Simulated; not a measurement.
# AsHF (doublet): PBE, BLYP, r2SCAN, B97M-V, PBE0, B3LYP, wB97M-V, B2PLYP over vertical spin and charge gaps, def2-QZVPP, part 2 of 3

Gaussian basis; def2-QZVPP, all electrons in the functionals, frozen cores in the correlation of double hybrids and RPA.

## 14. B97M-V, charge 0, doublet

The input, in.yaml:

```yaml
crystal:
  periodic: [false, false, false]
  atoms:
    - {symbol: F, position_ang: [0.000000, 0.035750, 1.398258]}
    - {symbol: As, position_ang: [0.000000, -0.029211, -0.347620]}
    - {symbol: H, position_ang: [0.000000, 1.497425, -0.516293]}
basis:
  gaussian: {orbitals: "def2-QZVPP.json"}
magnetization: {spin_polarized: true, initial_magnetization: 1}
hamiltonian: {xc: {name: B97M-V}}
```

On the command line:

```sh
> dft run in.yaml --threads 1 --pin off --events-out ev --progress --plain --max-ram 2393MiB
```

The program printed, shortened:

```text
Functional definition: B97M-V
  name "B97M-V"
  cite "Mardirossian & Head-Gordon, J. Chem. Phys. 142, 074111 (2015) doi:10.1063/1.4907719"
  cite "Becke, J. Chem. Phys. 107, 8554 (1997) doi:10.1063/1.475007"
  cite "Vydrov & Van Voorhis, J. Chem. Phys. 133, 244103 (2010) doi:10.1063/1.3521275"
  # Of w^i u^j: cxij and so on, Table III.
[...]
  gx(w, u) = cx00 + cx01*u + cx02*u^2 + (cx10 + cx11*u)*w
[...]
  gos(w, u) = cos00 + cos01*u + cos03*u^3 + cos10*w + cos32*w^3*u^2
[...]
      + integral(e_c_pw_mod_opposite_spin*gos(b97_w_opposite, b97_u_opposite)) + vv10(b, c)
740 factors; their error is unknown
[...]
mean field -63564.44494743 eV, -2335.9502662896 hartree, gradient 5.4e-5 eV, S^2 0.754898; 0 other end points of the search recorded, 0 dependent functions left out
reference -63564.44499533 eV, -2335.9502680502 hartree; 22, 21 occupied and 154, 155 virtual orbitals, 740 factors
Total energy: -63564.44499533 eV, -2335.9502680502 hartree
```

It took 16 s on 1 thread of Arm Neoverse V1, shared host; peak memory 0.26 GiB.

From the report: ⟨S²⟩ of the determinant 0.755 (pure doublet: 0.75).

## 15. B97M-V, charge 0, quartet

in.yaml: that of step 14 with these lines changed.

```diff
@@ -8,3 +8,3 @@
   gaussian: {orbitals: "def2-QZVPP.json"}
-magnetization: {spin_polarized: true, initial_magnetization: 1}
+magnetization: {spin_polarized: true, initial_magnetization: 3}
 hamiltonian: {xc: {name: B97M-V}}
```

Launched as before.

The program printed, shortened:

```text
Functional definition: B97M-V
  name "B97M-V"
  cite "Mardirossian & Head-Gordon, J. Chem. Phys. 142, 074111 (2015) doi:10.1063/1.4907719"
  cite "Becke, J. Chem. Phys. 107, 8554 (1997) doi:10.1063/1.475007"
  cite "Vydrov & Van Voorhis, J. Chem. Phys. 133, 244103 (2010) doi:10.1063/1.3521275"
  # Of w^i u^j: cxij and so on, Table III.
[...]
  gx(w, u) = cx00 + cx01*u + cx02*u^2 + (cx10 + cx11*u)*w
[...]
  gos(w, u) = cos00 + cos01*u + cos03*u^3 + cos10*w + cos32*w^3*u^2
[...]
      + integral(e_c_pw_mod_opposite_spin*gos(b97_w_opposite, b97_u_opposite)) + vv10(b, c)
740 factors; their error is unknown
[...]
mean field -63559.46311908 eV, -2335.7671874748 hartree, gradient 6.5e-5 eV, S^2 3.753694; 0 other end points of the search recorded, 0 dependent functions left out
reference -63559.46317233 eV, -2335.7671894318 hartree; 23, 20 occupied and 153, 156 virtual orbitals, 740 factors
Total energy: -63559.46317233 eV, -2335.7671894318 hartree
```

Run time: 20 s. Hardware: 1 thread of Arm Neoverse V1, shared host; peak memory 0.26 GiB.

From the report: ⟨S²⟩ of the determinant 3.754 (pure quartet: 3.75).

From charge 0, doublet: +4.982 eV.

## 16. B97M-V, charge 1, singlet

in.yaml: that of step 15 with these lines changed.

```diff
@@ -8,3 +8,4 @@
   gaussian: {orbitals: "def2-QZVPP.json"}
-magnetization: {spin_polarized: true, initial_magnetization: 3}
+total_charge: 1
+magnetization: {spin_polarized: true, initial_magnetization: 0}
 hamiltonian: {xc: {name: B97M-V}}
```

Launched as before.

The program printed, shortened:

```text
Functional definition: B97M-V
  name "B97M-V"
  cite "Mardirossian & Head-Gordon, J. Chem. Phys. 142, 074111 (2015) doi:10.1063/1.4907719"
  cite "Becke, J. Chem. Phys. 107, 8554 (1997) doi:10.1063/1.475007"
  cite "Vydrov & Van Voorhis, J. Chem. Phys. 133, 244103 (2010) doi:10.1063/1.3521275"
  # Of w^i u^j: cxij and so on, Table III.
[...]
  gx(w, u) = cx00 + cx01*u + cx02*u^2 + (cx10 + cx11*u)*w
[...]
  gos(w, u) = cos00 + cos01*u + cos03*u^3 + cos10*w + cos32*w^3*u^2
[...]
      + integral(e_c_pw_mod_opposite_spin*gos(b97_w_opposite, b97_u_opposite)) + vv10(b, c)
740 factors; their error is unknown
[...]
mean field -63555.10718228 eV, -2335.6071097499 hartree, gradient 3.7e-5 eV, S^2 0.000000; 1 other end points of the search recorded, 0 dependent functions left out
reference -63555.10722714 eV, -2335.6071113984 hartree; 21, 21 occupied and 155, 155 virtual orbitals, 740 factors
Total energy: -63555.10722714 eV, -2335.6071113984 hartree
```

It took 19 s on 1 thread of Arm Neoverse V1, shared host; peak memory 0.26 GiB.

From the report: ⟨S²⟩ of the determinant 0.000 (pure singlet: 0.00).

From charge 0, doublet: +9.338 eV.

## 17. B97M-V, charge 1, triplet

in.yaml: that of step 16 with these lines changed.

```diff
@@ -9,3 +9,3 @@
 total_charge: 1
-magnetization: {spin_polarized: true, initial_magnetization: 0}
+magnetization: {spin_polarized: true, initial_magnetization: 2}
 hamiltonian: {xc: {name: B97M-V}}
```

The command is unchanged.

The program printed, shortened:

```text
Functional definition: B97M-V
  name "B97M-V"
  cite "Mardirossian & Head-Gordon, J. Chem. Phys. 142, 074111 (2015) doi:10.1063/1.4907719"
  cite "Becke, J. Chem. Phys. 107, 8554 (1997) doi:10.1063/1.475007"
  cite "Vydrov & Van Voorhis, J. Chem. Phys. 133, 244103 (2010) doi:10.1063/1.3521275"
  # Of w^i u^j: cxij and so on, Table III.
[...]
  gx(w, u) = cx00 + cx01*u + cx02*u^2 + (cx10 + cx11*u)*w
[...]
  gos(w, u) = cos00 + cos01*u + cos03*u^3 + cos10*w + cos32*w^3*u^2
[...]
      + integral(e_c_pw_mod_opposite_spin*gos(b97_w_opposite, b97_u_opposite)) + vv10(b, c)
740 factors; their error is unknown
[...]
mean field -63553.12011708 eV, -2335.5340864508 hartree, gradient 5.7e-5 eV, S^2 2.004099; 0 other end points of the search recorded, 0 dependent functions left out
reference -63553.12016692 eV, -2335.5340882824 hartree; 22, 20 occupied and 154, 156 virtual orbitals, 740 factors
Total energy: -63553.12016692 eV, -2335.5340882824 hartree
```

Run time: 21 s. Hardware: 1 thread of Arm Neoverse V1, shared host; peak memory 0.26 GiB.

From the report: ⟨S²⟩ of the determinant 2.004 (pure triplet: 2.00).

From charge 0, doublet: +11.325 eV.

## 18. PBE0, charge 0, doublet

in.yaml: that of step 17 with these lines changed.

```diff
@@ -8,4 +8,4 @@
   gaussian: {orbitals: "def2-QZVPP.json"}
-total_charge: 1
-magnetization: {spin_polarized: true, initial_magnetization: 2}
-hamiltonian: {xc: {name: B97M-V}}
+magnetization: {spin_polarized: true, initial_magnetization: 1}
+hamiltonian: {xc: {name: PBE0}}
+output: {orbitals: {seedname: orbitals}}
```

Same command.

The program printed, shortened:

```text
Functional definition: PBE0
  name "PBE0"
  cite "Adamo & Barone, J. Chem. Phys. 110, 6158 (1999) doi:10.1063/1.478522"
  cite "Perdew, Burke & Ernzerhof, Phys. Rev. Lett. 77, 3865 (1996) doi:10.1103/PhysRevLett.77.3865"
  parent pbe
[...]
809 factors; their error is unknown
[...]
mean field -63566.71462519 eV, -2336.0336754089 hartree, gradient 7.1e-5 eV, S^2 0.754914; 0 other end points of the search recorded, 0 dependent functions left out
reference -63566.71464956 eV, -2336.0336763046 hartree; 22, 21 occupied and 154, 155 virtual orbitals, 809 factors
Total energy: -63566.71464956 eV, -2336.0336763046 hartree
```

Run time: 7 s. Hardware: 1 thread of Arm Neoverse V1, shared host; peak memory 0.34 GiB.

From the report: ⟨S²⟩ of the determinant 0.755 (pure doublet: 0.75).

## 19. PBE0, charge 0, quartet

in.yaml: that of step 18 with these lines changed.

```diff
@@ -8,3 +8,3 @@
   gaussian: {orbitals: "def2-QZVPP.json"}
-magnetization: {spin_polarized: true, initial_magnetization: 1}
+magnetization: {spin_polarized: true, initial_magnetization: 3}
 hamiltonian: {xc: {name: PBE0}}
```

Launched as before.

The program printed, shortened:

```text
Functional definition: PBE0
  name "PBE0"
  cite "Adamo & Barone, J. Chem. Phys. 110, 6158 (1999) doi:10.1063/1.478522"
  cite "Perdew, Burke & Ernzerhof, Phys. Rev. Lett. 77, 3865 (1996) doi:10.1103/PhysRevLett.77.3865"
  parent pbe
[...]
809 factors; their error is unknown
[...]
mean field -63561.84292027 eV, -2335.8546435556 hartree, gradient 1.6e-5 eV, S^2 3.754045; 0 other end points of the search recorded, 0 dependent functions left out
reference -63561.84294933 eV, -2335.8546446232 hartree; 23, 20 occupied and 153, 156 virtual orbitals, 809 factors
Total energy: -63561.84294933 eV, -2335.8546446232 hartree
```

Run time: 8 s. Hardware: 1 thread of Arm Neoverse V1, shared host; peak memory 0.34 GiB.

From the report: ⟨S²⟩ of the determinant 3.754 (pure quartet: 3.75).

From charge 0, doublet: +4.872 eV.

## 20. PBE0, charge 1, singlet

in.yaml: that of step 19 with these lines changed.

```diff
@@ -8,3 +8,4 @@
   gaussian: {orbitals: "def2-QZVPP.json"}
-magnetization: {spin_polarized: true, initial_magnetization: 3}
+total_charge: 1
+magnetization: {spin_polarized: true, initial_magnetization: 0}
 hamiltonian: {xc: {name: PBE0}}
```

Same command.

The program printed, shortened:

```text
Functional definition: PBE0
  name "PBE0"
  cite "Adamo & Barone, J. Chem. Phys. 110, 6158 (1999) doi:10.1063/1.478522"
  cite "Perdew, Burke & Ernzerhof, Phys. Rev. Lett. 77, 3865 (1996) doi:10.1103/PhysRevLett.77.3865"
  parent pbe
[...]
809 factors; their error is unknown
[...]
mean field -63557.27582393 eV, -2335.6868058608 hartree, gradient 6.0e-5 eV, S^2 0.000000; 1 other end points of the search recorded, 0 dependent functions left out
reference -63557.27584708 eV, -2335.6868067113 hartree; 21, 21 occupied and 155, 155 virtual orbitals, 809 factors
Total energy: -63557.27584708 eV, -2335.6868067113 hartree
```

It took 8 s on 1 thread of Arm Neoverse V1, shared host; peak memory 0.34 GiB.

From the report: ⟨S²⟩ of the determinant 0.000 (pure singlet: 0.00).

From charge 0, doublet: +9.439 eV.

## 21. PBE0, charge 1, triplet

in.yaml: that of step 20 with these lines changed.

```diff
@@ -9,3 +9,3 @@
 total_charge: 1
-magnetization: {spin_polarized: true, initial_magnetization: 0}
+magnetization: {spin_polarized: true, initial_magnetization: 2}
 hamiltonian: {xc: {name: PBE0}}
```

Launched as before.

The program printed, shortened:

```text
Functional definition: PBE0
  name "PBE0"
  cite "Adamo & Barone, J. Chem. Phys. 110, 6158 (1999) doi:10.1063/1.478522"
  cite "Perdew, Burke & Ernzerhof, Phys. Rev. Lett. 77, 3865 (1996) doi:10.1103/PhysRevLett.77.3865"
  parent pbe
[...]
809 factors; their error is unknown
[...]
mean field -63555.40414776 eV, -2335.6180230300 hartree, gradient 3.5e-5 eV, S^2 2.006703; 0 other end points of the search recorded, 0 dependent functions left out
reference -63555.40417475 eV, -2335.6180240217 hartree; 22, 20 occupied and 154, 156 virtual orbitals, 809 factors
Total energy: -63555.40417475 eV, -2335.6180240217 hartree
```

It took 8 s on 1 thread of Arm Neoverse V1, shared host; peak memory 0.34 GiB.

From the report: ⟨S²⟩ of the determinant 2.007 (pure triplet: 2.00).

From charge 0, doublet: +11.310 eV.

## 22. B3LYP, charge 0, doublet

in.yaml: that of step 21 with these lines changed.

```diff
@@ -8,5 +8,3 @@
   gaussian: {orbitals: "def2-QZVPP.json"}
-total_charge: 1
-magnetization: {spin_polarized: true, initial_magnetization: 2}
-hamiltonian: {xc: {name: PBE0}}
-output: {orbitals: {seedname: orbitals}}
+magnetization: {spin_polarized: true, initial_magnetization: 1}
+hamiltonian: {xc: {name: B3LYP}}
```

Same command.

The program printed, shortened:

```text
Functional definition: B3LYP
  name "B3LYP"
  cite "Stephens, Devlin, Chabalowski & Frisch, J. Phys. Chem. 98, 11623 (1994) doi:10.1021/j100096a001"
  cite "Becke, Phys. Rev. A 38, 3098 (1988) doi:10.1103/PhysRevA.38.3098"
  cite "Lee, Yang & Parr, Phys. Rev. B 37, 785 (1988) doi:10.1103/PhysRevB.37.785"
  cite "Vosko, Wilk & Nusair, Can. J. Phys. 58, 1200 (1980) doi:10.1139/p80-159"
[...]
782 factors; their error is unknown
[...]
mean field -63578.03166940 eV, -2336.4495691129 hartree, gradient 5.0e-5 eV, S^2 0.753266; 0 other end points of the search recorded, 0 dependent functions left out
reference -63578.03185503 eV, -2336.4495759344 hartree; 22, 21 occupied and 154, 155 virtual orbitals, 782 factors
Total energy: -63578.03185503 eV, -2336.4495759344 hartree
```

Run time: 7 s. Hardware: 1 thread of Arm Neoverse V1, shared host; peak memory 0.34 GiB.

From the report: ⟨S²⟩ of the determinant 0.753 (pure doublet: 0.75).

## 23. B3LYP, charge 0, quartet

in.yaml: that of step 22 with these lines changed.

```diff
@@ -8,3 +8,3 @@
   gaussian: {orbitals: "def2-QZVPP.json"}
-magnetization: {spin_polarized: true, initial_magnetization: 1}
+magnetization: {spin_polarized: true, initial_magnetization: 3}
 hamiltonian: {xc: {name: B3LYP}}
```

The command is unchanged.

The program printed, shortened:

```text
Functional definition: B3LYP
  name "B3LYP"
  cite "Stephens, Devlin, Chabalowski & Frisch, J. Phys. Chem. 98, 11623 (1994) doi:10.1021/j100096a001"
  cite "Becke, Phys. Rev. A 38, 3098 (1988) doi:10.1103/PhysRevA.38.3098"
  cite "Lee, Yang & Parr, Phys. Rev. B 37, 785 (1988) doi:10.1103/PhysRevB.37.785"
  cite "Vosko, Wilk & Nusair, Can. J. Phys. 58, 1200 (1980) doi:10.1139/p80-159"
[...]
782 factors; their error is unknown
[...]
mean field -63572.96891142 eV, -2336.2635161887 hartree, gradient 6.0e-5 eV, S^2 3.753657; 0 other end points of the search recorded, 0 dependent functions left out
reference -63572.96910827 eV, -2336.2635234226 hartree; 23, 20 occupied and 153, 156 virtual orbitals, 782 factors
Total energy: -63572.96910827 eV, -2336.2635234226 hartree
```

Run time: 7.5 s. Hardware: 1 thread of Arm Neoverse V1, shared host; peak memory 0.34 GiB.

From the report: ⟨S²⟩ of the determinant 3.754 (pure quartet: 3.75).

From charge 0, doublet: +5.063 eV.

## 24. B3LYP, charge 1, singlet

in.yaml: that of step 23 with these lines changed.

```diff
@@ -8,3 +8,4 @@
   gaussian: {orbitals: "def2-QZVPP.json"}
-magnetization: {spin_polarized: true, initial_magnetization: 3}
+total_charge: 1
+magnetization: {spin_polarized: true, initial_magnetization: 0}
 hamiltonian: {xc: {name: B3LYP}}
```

Launched as before.

The program printed, shortened:

```text
Functional definition: B3LYP
  name "B3LYP"
  cite "Stephens, Devlin, Chabalowski & Frisch, J. Phys. Chem. 98, 11623 (1994) doi:10.1021/j100096a001"
  cite "Becke, Phys. Rev. A 38, 3098 (1988) doi:10.1103/PhysRevA.38.3098"
  cite "Lee, Yang & Parr, Phys. Rev. B 37, 785 (1988) doi:10.1103/PhysRevB.37.785"
  cite "Vosko, Wilk & Nusair, Can. J. Phys. 58, 1200 (1980) doi:10.1139/p80-159"
[...]
782 factors; their error is unknown
[...]
mean field -63568.62656465 eV, -2336.1039378882 hartree, gradient 2.4e-5 eV, S^2 0.000000; 1 other end points of the search recorded, 0 dependent functions left out
reference -63568.62675124 eV, -2336.1039447451 hartree; 21, 21 occupied and 155, 155 virtual orbitals, 782 factors
Total energy: -63568.62675124 eV, -2336.1039447451 hartree
```

Wall time 8 s (1 thread of Arm Neoverse V1, shared host); peak memory 0.34 GiB.

From the report: ⟨S²⟩ of the determinant 0.000 (pure singlet: 0.00).

From charge 0, doublet: +9.405 eV.

## 25. B3LYP, charge 1, triplet

in.yaml: that of step 24 with these lines changed.

```diff
@@ -9,3 +9,3 @@
 total_charge: 1
-magnetization: {spin_polarized: true, initial_magnetization: 0}
+magnetization: {spin_polarized: true, initial_magnetization: 2}
 hamiltonian: {xc: {name: B3LYP}}
```

Launched as before.

The program printed, shortened:

```text
Functional definition: B3LYP
  name "B3LYP"
  cite "Stephens, Devlin, Chabalowski & Frisch, J. Phys. Chem. 98, 11623 (1994) doi:10.1021/j100096a001"
  cite "Becke, Phys. Rev. A 38, 3098 (1988) doi:10.1103/PhysRevA.38.3098"
  cite "Lee, Yang & Parr, Phys. Rev. B 37, 785 (1988) doi:10.1103/PhysRevB.37.785"
  cite "Vosko, Wilk & Nusair, Can. J. Phys. 58, 1200 (1980) doi:10.1139/p80-159"
[...]
782 factors; their error is unknown
[...]
mean field -63566.60806161 eV, -2336.0297592695 hartree, gradient 3.4e-5 eV, S^2 2.005829; 0 other end points of the search recorded, 0 dependent functions left out
reference -63566.60824923 eV, -2336.0297661646 hartree; 22, 20 occupied and 154, 156 virtual orbitals, 782 factors
Total energy: -63566.60824923 eV, -2336.0297661646 hartree
```

Wall time 7 s (1 thread of Arm Neoverse V1, shared host); peak memory 0.34 GiB.

From the report: ⟨S²⟩ of the determinant 2.006 (pure triplet: 2.00).

From charge 0, doublet: +11.424 eV.

[end of part 2 of 3]
